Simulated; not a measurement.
Molecular dynamics of Eu₈BS₈

Input:

```yaml
accuracy: low
crystal:
  lattice:
    - [0.0, 5.969, 5.969]
    - [5.969, 0.0, 5.969]
    - [5.969, 5.969, 0.0]
  atoms:
    - { symbol: Eu, position: [0.00878534, -0.04810384, 0.03124162], spin: 6.66 }
    - { symbol: S, position: [0.24767885, 0.26204213, 0.24360329], spin: -0.05 }
    - { symbol: Eu, position: [0.0134399, -0.0028074, 0.49731513], spin: 6.72 }
    - { symbol: S, position: [0.19335388, 0.25585523, 0.75539929] }
    - { symbol: Eu, position: [-0.02839991, 0.50024592, 0.00046786], spin: 6.66 }
    - { symbol: S, position: [0.2624188, 0.75256658, 0.25192392], spin: -0.05 }
    - { symbol: Eu, position: [0.00892598, 0.53142132, 0.45153148], spin: 6.66 }
    - { symbol: S, position: [0.24755159, 0.74472971, 0.76146694], spin: -0.05 }
    - { symbol: Eu, position: [0.49586842, 0.00384492, 0.00548904], spin: 6.77 }
    - { symbol: S, position: [0.73558292, 0.24418449, 0.28524773] }
    - { symbol: Eu, position: [0.49261908, -0.00267223, 0.49741485], spin: 6.72 }
    - { symbol: S, position: [0.79514834, 0.25622201, 0.75551425] }
    - { symbol: Eu, position: [0.5276982, 0.5005864, 0.00065629], spin: 6.66 }
    - { symbol: S, position: [0.73391748, 0.75244299, 0.25191864], spin: -0.05 }
    - { symbol: Eu, position: [0.49548801, 0.50628381, 0.50378932], spin: 6.77 }
    - { symbol: S, position: [0.73616257, 0.78502428, 0.74309218] }
    - { symbol: B, position: [0.91982625, 0.33028997, 0.83025938], spin: 0.12 }
magnetization:
  spin_polarized: true
basis:
  ecutwfc: 420.0
kpoints:
  mp_grid: { grid: [1, 1, 1] }
hamiltonian:
  xc: pbe
scf:
  occupations: { method: fermi_dirac, width: 0.05 }
  lower_state_search: "off"
md:
  timestep: 1.5
  n_steps: 40
  ensemble: nvt_nose_hoover
  temperature: 1200.0
  initial_velocities: maxwell_boltzmann
  seed: 392048
  nose_hoover: { tau: 200.0, chain_length: 1 }
```

Launched with:

```bash
$ dft run input.yaml --threads 2 --pin off --max-ram 5120MiB --backend cpu --events-out ev --progress --plain --runs-dir out
```

It starts from a partly relaxed structure (largest force component 0.07 eV/Å).

Output, in part (step lines):

```
md step     0: t =     0.00 fs  T =  1200.0 K  F+E_penalty+E_count = -77532.92334481 eV  E_kin = 2.481792 eV  conserved = -77530.44155283 eV  (45 SCF iters)
md step     1: t =     1.50 fs  T =  1195.8 K  F+E_penalty+E_count = -77532.91457520 eV  E_kin = 2.473039 eV  conserved = -77530.44153598 eV  (21 SCF iters)
md step     2: t =     3.00 fs  T =  1181.9 K  F+E_penalty+E_count = -77532.88586628 eV  E_kin = 2.444425 eV  conserved = -77530.44144246 eV  (20 SCF iters)
md step     3: t =     4.50 fs  T =  1159.3 K  F+E_penalty+E_count = -77532.83886657 eV  E_kin = 2.397596 eV  conserved = -77530.44127765 eV  (20 SCF iters)
md step     4: t =     6.00 fs  T =  1129.2 K  F+E_penalty+E_count = -77532.77643797 eV  E_kin = 2.335412 eV  conserved = -77530.44104749 eV  (20 SCF iters)
md step     5: t =     7.50 fs  T =  1093.6 K  F+E_penalty+E_count = -77532.70240956 eV  E_kin = 2.261681 eV  conserved = -77530.44077994 eV  (24 SCF iters)
md step     6: t =     9.00 fs  T =  1054.4 K  F+E_penalty+E_count = -77532.62111796 eV  E_kin = 2.180703 eV  conserved = -77530.44051782 eV  (24 SCF iters)
md step     7: t =    10.50 fs  T =  1013.8 K  F+E_penalty+E_count = -77532.53674844 eV  E_kin = 2.096619 eV  conserved = -77530.44031043 eV  (25 SCF iters)
md step     8: t =    12.00 fs  T =   973.2 K  F+E_penalty+E_count = -77532.45260368 eV  E_kin = 2.012697 eV  conserved = -77530.44019878 eV  (23 SCF iters)
md step     9: t =    13.50 fs  T =   933.6 K  F+E_penalty+E_count = -77532.37053576 eV  E_kin = 1.930782 eV  conserved = -77530.44019395 eV  (23 SCF iters)
md step    10: t =    15.00 fs  T =   895.1 K  F+E_penalty+E_count = -77532.29076948 eV  E_kin = 1.851129 eV  conserved = -77530.44027045 eV  (25 SCF iters)
md step    11: t =    16.50 fs  T =   857.1 K  F+E_penalty+E_count = -77532.21220216 eV  E_kin = 1.772679 eV  conserved = -77530.44038558 eV  (24 SCF iters)
md step    12: t =    18.00 fs  T =   818.9 K  F+E_penalty+E_count = -77532.13305982 eV  E_kin = 1.693711 eV  conserved = -77530.44049082 eV  (23 SCF iters)
md step    13: t =    19.50 fs  T =   779.7 K  F+E_penalty+E_count = -77532.05164514 eV  E_kin = 1.612564 eV  conserved = -77530.44054773 eV  (23 SCF iters)
md step    14: t =    21.00 fs  T =   738.9 K  F+E_penalty+E_count = -77531.96692144 eV  E_kin = 1.528218 eV  conserved = -77530.44054011 eV  (22 SCF iters)
md step    15: t =    22.50 fs  T =   696.5 K  F+E_penalty+E_count = -77531.87879664 eV  E_kin = 1.440577 eV  conserved = -77530.44047147 eV  (22 SCF iters)
md step    16: t =    24.00 fs  T =   653.0 K  F+E_penalty+E_count = -77531.78811230 eV  E_kin = 1.350461 eV  conserved = -77530.44035769 eV  (22 SCF iters)
md step    17: t =    25.50 fs  T =   609.0 K  F+E_penalty+E_count = -77531.69643465 eV  E_kin = 1.259415 eV  conserved = -77530.44021851 eV  (25 SCF iters)
md step    18: t =    27.00 fs  T =   565.4 K  F+E_penalty+E_count = -77531.60576401 eV  E_kin = 1.169415 eV  conserved = -77530.44007366 eV  (24 SCF iters)
md step    19: t =    28.50 fs  T =   523.5 K  F+E_penalty+E_count = -77531.51825645 eV  E_kin = 1.082600 eV  conserved = -77530.43993557 eV  (24 SCF iters)
md step    20: t =    30.00 fs  T =   484.0 K  F+E_penalty+E_count = -77531.43600792 eV  E_kin = 1.001053 eV  conserved = -77530.43981330 eV  (22 SCF iters)
md step    21: t =    31.50 fs  T =   448.1 K  F+E_penalty+E_count = -77531.36092245 eV  E_kin = 0.926669 eV  conserved = -77530.43971116 eV  (24 SCF iters)
md step    22: t =    33.00 fs  T =   416.4 K  F+E_penalty+E_count = -77531.29465251 eV  E_kin = 0.861106 eV  conserved = -77530.43962430 eV  (23 SCF iters)
md step    23: t =    34.50 fs  T =   389.6 K  F+E_penalty+E_count = -77531.23859571 eV  E_kin = 0.805760 eV  conserved = -77530.43955192 eV  (22 SCF iters)
md step    24: t =    36.00 fs  T =   368.3 K  F+E_penalty+E_count = -77531.19391783 eV  E_kin = 0.761800 eV  conserved = -77530.43949449 eV  (20 SCF iters)
md step    25: t =    37.50 fs  T =   353.1 K  F+E_penalty+E_count = -77531.16157430 eV  E_kin = 0.730188 eV  conserved = -77530.43945030 eV  (19 SCF iters)
md step    26: t =    39.00 fs  T =   344.1 K  F+E_penalty+E_count = -77531.14230645 eV  E_kin = 0.711670 eV  conserved = -77530.43942062 eV  (19 SCF iters)
md step    27: t =    40.50 fs  T =   341.7 K  F+E_penalty+E_count = -77531.13660181 eV  E_kin = 0.706742 eV  conserved = -77530.43941018 eV  (19 SCF iters)
md step    28: t =    42.00 fs  T =   346.0 K  F+E_penalty+E_count = -77531.14462150 eV  E_kin = 0.715573 eV  conserved = -77530.43942480 eV  (19 SCF iters)
md step    29: t =    43.50 fs  T =   356.8 K  F+E_penalty+E_count = -77531.16611554 eV  E_kin = 0.737925 eV  conserved = -77530.43946922 eV  (19 SCF iters)
md step    30: t =    45.00 fs  T =   373.8 K  F+E_penalty+E_count = -77531.20035985 eV  E_kin = 0.773092 eV  conserved = -77530.43954414 eV  (21 SCF iters)
md step    31: t =    46.50 fs  T =   396.4 K  F+E_penalty+E_count = -77531.24614548 eV  E_kin = 0.819890 eV  conserved = -77530.43964462 eV  (24 SCF iters)
md step    32: t =    48.00 fs  T =   423.9 K  F+E_penalty+E_count = -77531.30183719 eV  E_kin = 0.876712 eV  conserved = -77530.43976371 eV  (25 SCF iters)
md step    33: t =    49.50 fs  T =   455.3 K  F+E_penalty+E_count = -77531.36549384 eV  E_kin = 0.941647 eV  conserved = -77530.43989135 eV  (25 SCF iters)
md step    34: t =    51.00 fs  T =   489.6 K  F+E_penalty+E_count = -77531.43502157 eV  E_kin = 1.012627 eV  conserved = -77530.44001767 eV  (32 SCF iters)
md step    35: t =    52.50 fs  T =   525.9 K  F+E_penalty+E_count = -77531.50831372 eV  E_kin = 1.087563 eV  conserved = -77530.44014015 eV  (29 SCF iters)
md step    36: t =    54.00 fs  T =   563.0 K  F+E_penalty+E_count = -77531.58332325 eV  E_kin = 1.164412 eV  conserved = -77530.44026525 eV  (32 SCF iters)
md step    37: t =    55.50 fs  T =   600.1 K  F+E_penalty+E_count = -77531.65801678 eV  E_kin = 1.241140 eV  conserved = -77530.44040169 eV  (33 SCF iters)
md step    38: t =    57.00 fs  T =   636.1 K  F+E_penalty+E_count = -77531.73022847 eV  E_kin = 1.315578 eV  conserved = -77530.44055502 eV  (29 SCF iters)
md step    39: t =    58.50 fs  T =   669.8 K  F+E_penalty+E_count = -77531.79757545 eV  E_kin = 1.385346 eV  conserved = -77530.44071833 eV  (32 SCF iters)
md step    40: t =    60.00 fs  T =   700.1 K  F+E_penalty+E_count = -77531.85756070 eV  E_kin = 1.447950 eV  conserved = -77530.44088071 eV  (32 SCF iters)
```

The run went to its last step. The conserved energy stayed within 0.13 meV per atom of its start (net change 0.04 meV per atom), so the integration is sound. The mean temperature of the second half is 62 % below the set value. A run of 0.06 ps of so small a system gives no equilibrium averages. Limits of this set-up: coarse k mesh, low accuracy level.

Mean squared displacements from the first frame to the last, about the centre of mass: Eu 0.03 Å², S 0.08 Å², B 0.14 Å².

Last frame:

```xyz
17
Lattice="0.0000 5.9690 5.9690 5.9690 0.0000 5.9690 5.9690 5.9690 0.0000" Properties=species:S:1:pos:R:3
Eu -0.214 0.310 -0.320
S 3.060 2.954 3.345
Eu 2.943 3.022 0.161
S 6.115 5.621 2.531
Eu 2.872 -0.126 2.870
S 5.926 3.118 6.095
Eu 5.986 2.640 3.223
S 8.966 6.440 6.095
Eu 0.025 2.991 2.922
S 3.104 6.115 5.867
Eu 2.958 5.837 3.128
S 5.766 9.022 6.076
Eu 3.029 3.292 6.103
S 6.208 5.883 8.741
Eu 6.155 5.844 5.811
S 9.182 9.035 9.113
B 6.770 10.268 7.181
```

Run time: 16 min on 2 CPU threads of a shared host.
